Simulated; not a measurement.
# CH₆AlBO: single points with varied inputs

Aim: run CH₆AlBO under a spread of inputs, and see what each costs and gives.

Method: the settings change from run to run; program: unnamed code, Gaussian basis.

### Step 1. The relaxed structure

An earlier PBE0-D4 in a triple-zeta def2 set relaxation fixed the geometry.

SMILES `[BH2][AlH][O]C`, 10 atoms, charge 0, spin multiplicity 1.

Atoms are counted from 1 here; the program's logs count them from 0.

Bond lengths: B1–Al2 2.129 Å, B1–H5 1.200 Å, B1–H6 1.200 Å, Al2–O3 1.693 Å, Al2–H7 1.586 Å, O3–C4 1.395 Å, C4–H8 1.095 Å, C4–H9 1.095 Å, C4–H10 1.099 Å. Angles: Al2–B1–H5 122.9°, Al2–B1–H6 122.9°, H5–B1–H6 114.2°, B1–Al2–O3 120.5°, B1–Al2–H7 124.9°, O3–Al2–H7 114.6°, Al2–O3–C4 134.4°, O3–C4–H8 110.2°, O3–C4–H9 110.3°, O3–C4–H10 112.9°, H8–C4–H9 107.8°, H8–C4–H10 107.7°, H9–C4–H10 107.8°.

### Step 2. r2SCAN0/def2-mTZVPP

Options: charge +1, multiplicity 2, restricted open-shell orbitals, atoms shaken by 0.03 Å.

File in.yaml:

```yaml
crystal:
  periodic: [false, false, false]
  atoms:
    - {symbol: B, position_ang: [-1.774880, 0.836507, -0.643355]}
    - {symbol: Al, position_ang: [0.106953, 0.203891, -1.326011]}
    - {symbol: O, position_ang: [1.175194, -0.477202, -0.180195]}
    - {symbol: C, position_ang: [1.215097, -0.736538, 1.172017]}
    - {symbol: H, position_ang: [-1.952381, 2.032946, -0.299445]}
    - {symbol: H, position_ang: [-2.755176, 0.154396, -0.642374]}
    - {symbol: H, position_ang: [0.662049, 0.246037, -2.808779]}
    - {symbol: H, position_ang: [1.318806, -1.799326, 1.333167]}
    - {symbol: H, position_ang: [1.948113, -0.234459, 1.754001]}
    - {symbol: H, position_ang: [0.190434, -0.433522, 1.634381]}
basis:
  gaussian: {orbitals: def2-mTZVPP}
total_charge: 1
magnetization: {spin_polarized: false, initial_magnetization: 1}
hamiltonian: {xc: {name: r2SCAN0}}
output: {forces: true}
```

Started as:

```bash
$ dft run in.yaml --threads 2 --pin off --events-out ev --progress --plain --max-ram 4352MiB
```

The program printed:

```text
Functional definition: r2SCAN0
  name "r2SCAN0"
  cite "Bursch, Neugebauer, Ehlert & Grimme, J. Chem. Phys. 156, 134105 (2022) doi:10.1063/5.0086040"
  cite "Furness, Kaplan, Ning, Perdew & Sun, J. Phys. Chem. Lett. 11, 8208 (2020) doi:10.1021/acs.jpclett.0c02405"
  cite "Furness, Kaplan, Ning, Perdew & Sun, J. Phys. Chem. Lett. 11, 9248 (2020) doi:10.1021/acs.jpclett.0c03077"
  parent r2scan
  parameter a = 0.25
  parameter k0 = 0.174
  parameter k1 = 0.065
  parameter a1 = 4.9479
  exchange = (1 - a)*r2scan_x(k0 = k0, k1 = k1, a1 = a1) + a*exact_x
  correlation = r2scan_c
1050 factors; integrals over basis functions are off by at most 1.5e-3 eV
mean field evaluation 1: about -10428.5518 eV, gradient 8.4e1 eV
mean field evaluation 2: about -10428.5621 eV, gradient 8.4e1 eV
mean field evaluation 4: about -10436.5717 eV, gradient 4.2e1 eV
mean field evaluation 8: about -10442.6007 eV, gradient 5.3e0 eV
mean field evaluation 16: about -10442.7040 eV, gradient 1.9e-1 eV
mean field evaluation 32: about -10442.7041 eV, gradient 1.7e-5 eV
mean field evaluation 64: about -10368.2175 eV, gradient 6.9e1 eV
mean field -10442.70409055 eV, -383.7622970087 hartree, gradient 1.7e-5 eV, S^2 0.750000; 3 other end points of the search recorded, 0 dependent functions left out
the calculation of the forces begins
reference -10442.70410432 eV, -383.7622975146 hartree; 19, 18 occupied and 95, 96 virtual orbitals, 1050 factors
Total energy: -10442.70410432 eV, -383.7622975146 hartree
Atom 0 at    -1.774880     0.836507    -0.643355 Å, force    -2.221533     1.926087     0.948232 eV/Å
Atom 1 at     0.106953     0.203891    -1.326011 Å, force     1.902885    -0.627740    -0.801287 eV/Å
Atom 2 at     1.175194    -0.477202    -0.180195 Å, force    -0.907464     0.928418    -0.086568 eV/Å
Atom 3 at     1.215097    -0.736538     1.172017 Å, force    -2.203626    -0.690480     1.041893 eV/Å
Atom 4 at    -1.952381     2.032946    -0.299445 Å, force     0.856877    -1.202195    -0.427086 eV/Å
Atom 5 at    -2.755176     0.154396    -0.642374 Å, force     0.523482    -0.455804    -0.166282 eV/Å
Atom 6 at     0.662049     0.246037    -2.808779 Å, force    -0.261473     0.102217     0.082315 eV/Å
Atom 7 at     1.318806    -1.799326     1.333167 Å, force    -0.066315    -0.343110     0.034679 eV/Å
Atom 8 at     1.948113    -0.234459     1.754001 Å, force     0.859382     0.882138    -0.079996 eV/Å
Atom 9 at     0.190434    -0.433522     1.634381 Å, force     1.517785    -0.519531    -0.545902 eV/Å
Dipole moment:    -0.561459     0.255839    -0.023282 e Å
```

It took 14 s on 2 threads of Arm Neoverse V1, shared host.

Largest force 3.089 eV/Å.

### Step 3. r2SCAN50/STO-3G

This run has atoms shaken by 0.08 Å.

File in.yaml:

```yaml
crystal:
  periodic: [false, false, false]
  atoms:
    - {symbol: B, position_ang: [-1.923851, 0.769615, -0.692602]}
    - {symbol: Al, position_ang: [0.139075, 0.270011, -1.198613]}
    - {symbol: O, position_ang: [1.219003, -0.497556, -0.272212]}
    - {symbol: C, position_ang: [1.133256, -0.709231, 1.024701]}
    - {symbol: H, position_ang: [-2.111854, 2.202796, -0.366892]}
    - {symbol: H, position_ang: [-2.732843, 0.181567, -0.655671]}
    - {symbol: H, position_ang: [0.727442, 0.366174, -2.729879]}
    - {symbol: H, position_ang: [1.371919, -1.729272, 1.411453]}
    - {symbol: H, position_ang: [1.939372, -0.180967, 1.668751]}
    - {symbol: H, position_ang: [0.225200, -0.539938, 1.471917]}
basis:
  gaussian: {orbitals: STO-3G}
hamiltonian: {xc: {name: r2SCAN50}}
output: {forces: true}
```

Launched as before.

The program printed:

```text
Functional definition: r2SCAN50
  name "r2SCAN50"
  cite "Bursch, Neugebauer, Ehlert & Grimme, J. Chem. Phys. 156, 134105 (2022) doi:10.1063/5.0086040"
  cite "Furness, Kaplan, Ning, Perdew & Sun, J. Phys. Chem. Lett. 11, 8208 (2020) doi:10.1021/acs.jpclett.0c02405"
  cite "Furness, Kaplan, Ning, Perdew & Sun, J. Phys. Chem. Lett. 11, 9248 (2020) doi:10.1021/acs.jpclett.0c03077"
  parent r2scan
  parameter a = 0.5
  parameter k0 = 0.174
  parameter k1 = 0.065
  parameter a1 = 4.9479
  exchange = (1 - a)*r2scan_x(k0 = k0, k1 = k1, a1 = a1) + a*exact_x
  correlation = r2scan_c
385 factors; integrals over basis functions are off by at most 7.1e-5 eV
mean field evaluation 1: about -10317.8034 eV, gradient 2.3e1 eV
mean field evaluation 2: about -10318.9024 eV, gradient 1.6e1 eV
mean field evaluation 4: about -10319.6471 eV, gradient 4.4e-1 eV
mean field evaluation 8: about -10319.6454 eV, gradient 1.5e-2 eV
mean field -10319.64539233 eV, -379.2399732613 hartree, gradient 5.3e-5 eV, S^2 0.000000; 0 other end points of the search recorded, 0 dependent functions left out
the calculation of the forces begins
reference -10319.64539636 eV, -379.2399734093 hartree; 19, 19 occupied and 11, 11 virtual orbitals, 385 factors
Total energy: -10319.64539636 eV, -379.2399734093 hartree
Atom 0 at    -1.923851     0.769615    -0.692602 Å, force     8.866310     9.863486     0.634514 eV/Å
Atom 1 at     0.139075     0.270011    -1.198613 Å, force    -2.586531     1.056952    -3.938205 eV/Å
Atom 2 at     1.219003    -0.497556    -0.272212 Å, force     1.610156    -0.185305    -3.260730 eV/Å
Atom 3 at     1.133256    -0.709231     1.024701 Å, force     4.788627    -1.670222     5.874598 eV/Å
Atom 4 at    -2.111854     2.202796    -0.366892 Å, force     0.416028    -5.459368    -1.223351 eV/Å
Atom 5 at    -2.732843     0.181567    -0.655671 Å, force    -6.675653    -4.759838     0.244693 eV/Å
Atom 6 at     0.727442     0.366174    -2.729879 Å, force    -1.140725     0.037154     2.779593 eV/Å
Atom 7 at     1.371919    -1.729272     1.411453 Å, force    -0.267182    -0.235722    -1.339407 eV/Å
Atom 8 at     1.939372    -0.180967     1.668751 Å, force    -1.587971     0.124918    -1.379033 eV/Å
Atom 9 at     0.225200    -0.539938     1.471917 Å, force    -3.423059     1.227945     1.607328 eV/Å
Dipole moment:    -0.119750     0.054757     0.137400 e Å
```

Run time: 1.4 s. Hardware: 2 threads of Arm Neoverse V1, shared host.

Largest force 13.278 eV/Å, dipole 0.91 D.

### Step 4. PBEsol/ANO-RCC-VTZP

This run has charge -1, multiplicity 2, D3(BJ) with three-body dispersion, high accuracy.

File in.yaml:

```yaml
crystal:
  periodic: [false, false, false]
  atoms:
    - {symbol: B, position_ang: [-1.791788, 0.889517, -0.660644]}
    - {symbol: Al, position_ang: [0.122699, 0.209580, -1.297562]}
    - {symbol: O, position_ang: [1.204993, -0.471666, -0.187741]}
    - {symbol: C, position_ang: [1.163015, -0.732546, 1.181948]}
    - {symbol: H, position_ang: [-1.995988, 2.015089, -0.297640]}
    - {symbol: H, position_ang: [-2.765148, 0.187446, -0.656488]}
    - {symbol: H, position_ang: [0.662248, 0.282984, -2.787650]}
    - {symbol: H, position_ang: [1.302503, -1.802797, 1.368407]}
    - {symbol: H, position_ang: [1.968314, -0.196074, 1.695161]}
    - {symbol: H, position_ang: [0.212354, -0.432832, 1.645112]}
basis:
  gaussian: {orbitals: ANO-RCC-VTZP}
total_charge: -1
magnetization: {spin_polarized: true, initial_magnetization: 1}
hamiltonian: {xc: {name: PBEsol}, dispersion: d3bjatm}
accuracy: high
```

Same command.

The program printed:

```text
Functional definition: PBEsol
  name "PBEsol"
  cite "Perdew et al., Phys. Rev. Lett. 100, 136406 (2008) doi:10.1103/PhysRevLett.100.136406"
  cite "Perdew, Burke & Ernzerhof, Phys. Rev. Lett. 77, 3865 (1996) doi:10.1103/PhysRevLett.77.3865"
  parent pbesol
  exchange = pbesol_x
  correlation = pbesol_c
4013 factors; integrals over basis functions are off by at most 3.0e-9 eV
mean field evaluation 1: about -10426.6178 eV, gradient 3.2e1 eV
mean field evaluation 2: about -10405.1889 eV, gradient 5.3e1 eV
mean field evaluation 4: about -10433.0506 eV, gradient 8.2e0 eV
mean field evaluation 8: about -10433.3690 eV, gradient 2.5e-1 eV
mean field evaluation 16: about -10433.3695 eV, gradient 1.4e-4 eV
mean field evaluation 32: about -10430.2110 eV, gradient 9.5e0 eV
mean field -10433.36945196 eV, -383.4192553677 hartree, gradient 1.9e-8 eV, S^2 0.753380; 4 other end points of the search recorded, 0 dependent functions left out
reference -10433.36945795 eV, -383.4192555878 hartree; 20, 19 occupied and 188, 189 virtual orbitals, 4013 factors
Total energy: -10433.43253923 eV, -383.4215737820 hartree
Relativity: scalar
```

Run time: 99 s. Hardware: 2 threads of Arm Neoverse V1, shared host; peak memory 1.6 GiB.

⟨S²⟩ 0.753.

### Step 5. revPBE0/def2-TZVPD

Set apart from the defaults: relativity set to scalar.

in.yaml, as its differences from that of step 4:

```diff
@@ -14,6 +14,3 @@
 basis:
-  gaussian: {orbitals: ANO-RCC-VTZP}
-total_charge: -1
-magnetization: {spin_polarized: true, initial_magnetization: 1}
-hamiltonian: {xc: {name: PBEsol}, dispersion: d3bjatm}
-accuracy: high
+  gaussian: {orbitals: def2-TZVPD}
+hamiltonian: {xc: {name: revPBE0}, pseudopotentials: {relativity: scalar}}
```

The command is unchanged.

The program printed:

```text
Functional definition: revPBE0
  name "revPBE0"
  cite "Zhang & Yang, Phys. Rev. Lett. 80, 890 (1998) doi:10.1103/PhysRevLett.80.890"
  cite "Adamo & Barone, J. Chem. Phys. 110, 6158 (1999) doi:10.1063/1.478522"
  cite "Perdew, Burke & Ernzerhof, Phys. Rev. Lett. 77, 3865 (1996) doi:10.1103/PhysRevLett.77.3865"
  parameter a = 0.25
  parameter kappa = 1.245
  parameter beta = 0.06672455060314922
  exchange = (1 - a)*pbe_x(kappa = kappa, mu = beta*pi^2/3) + a*exact_x
  correlation = pbe_c(beta = beta)
1123 factors; their error is unknown
mean field evaluation 1: about -10459.5342 eV, gradient 5.6e1 eV
mean field evaluation 2: about -10441.1006 eV, gradient 1.1e2 eV
mean field evaluation 4: about -10465.7444 eV, gradient 5.7e0 eV
mean field evaluation 8: about -10465.8146 eV, gradient 6.0e-2 eV
mean field evaluation 16: about -10465.8166 eV, gradient 5.5e-5 eV
mean field -10465.81661102 eV, -384.6116664697 hartree, gradient 5.5e-5 eV, S^2 0.000000; 0 other end points of the search recorded, 0 dependent functions left out
reference -10465.81666746 eV, -384.6116685439 hartree; 19, 19 occupied and 192, 192 virtual orbitals, 1123 factors
Total energy: -10465.81666746 eV, -384.6116685439 hartree
Relativity: scalar
```

Wall time 3.6 s (2 threads of Arm Neoverse V1, shared host).

### Step 6. PBE/pcseg-2

Options: D3(BJ) dispersion, relativity set to none.

in.yaml, as its differences from that of step 5:

```diff
@@ -14,3 +14,4 @@
 basis:
-  gaussian: {orbitals: def2-TZVPD}
-hamiltonian: {xc: {name: revPBE0}, pseudopotentials: {relativity: scalar}}
+  gaussian: {orbitals: pcseg-2}
+hamiltonian: {xc: {name: PBE}, dispersion: d3bj, pseudopotentials: {relativity: none}}
+output: {forces: true}
```

The command is unchanged.

The program printed:

```text
Functional definition: PBE
  name "PBE"
  cite "Perdew, Burke & Ernzerhof, Phys. Rev. Lett. 77, 3865 (1996) doi:10.1103/PhysRevLett.77.3865"
  parent pbe
  parameter kappa = 0.804
  parameter beta = 0.06672455060314922
  exchange = pbe_x(kappa = kappa, mu = beta*pi^2/3)
  correlation = pbe_c(beta = beta)
1064 factors; their error is unknown
mean field evaluation 1: about -10436.3489 eV, gradient 7.2e1 eV
mean field evaluation 2: about -10317.8826 eV, gradient 1.9e2 eV
mean field evaluation 4: about -10447.2261 eV, gradient 1.1e1 eV
mean field evaluation 8: about -10447.5740 eV, gradient 8.6e-2 eV
mean field evaluation 16: about -10447.5135 eV, gradient 7.7e-5 eV
mean field -10447.51351421 eV, -383.9390400680 hartree, gradient 2.3e-5 eV, S^2 0.000000; 0 other end points of the search recorded, 0 dependent functions left out
the calculation of the forces begins
reference -10447.51357749 eV, -383.9390423939 hartree; 19, 19 occupied and 189, 189 virtual orbitals, 1064 factors
Total energy: -10447.66259477 eV, -383.9445186779 hartree
Atom 0 at    -1.791788     0.889517    -0.660644 Å, force     0.084258    -0.032845    -0.013858 eV/Å
Atom 1 at     0.122699     0.209580    -1.297562 Å, force    -0.268878     0.152150    -0.191100 eV/Å
Atom 2 at     1.204993    -0.471666    -0.187741 Å, force     0.278176    -0.060303    -0.279996 eV/Å
Atom 3 at     1.163015    -0.732546     1.181948 Å, force    -0.021470    -0.045366     0.267449 eV/Å
Atom 4 at    -1.995988     2.015089    -0.297640 Å, force    -0.021210     0.118670     0.033510 eV/Å
Atom 5 at    -2.765148     0.187446    -0.656488 Å, force    -0.101893    -0.072628    -0.004551 eV/Å
Atom 6 at     0.662248     0.282984    -2.787650 Å, force     0.042923     0.002126    -0.100023 eV/Å
Atom 7 at     1.302503    -1.802797     1.368407 Å, force     0.032639    -0.218823     0.053214 eV/Å
Atom 8 at     1.968314    -0.196074     1.695161 Å, force     0.165603     0.101725     0.118429 eV/Å
Atom 9 at     0.212354    -0.432832     1.645112 Å, force    -0.190148     0.055294     0.116926 eV/Å
Dipole moment:    -0.156466     0.024856     0.202528 e Å
```

It took 2.8 s on 2 threads of Arm Neoverse V1, shared host.

Largest force 0.399 eV/Å, dipole 1.24 D.

[end of part 1 of 2]
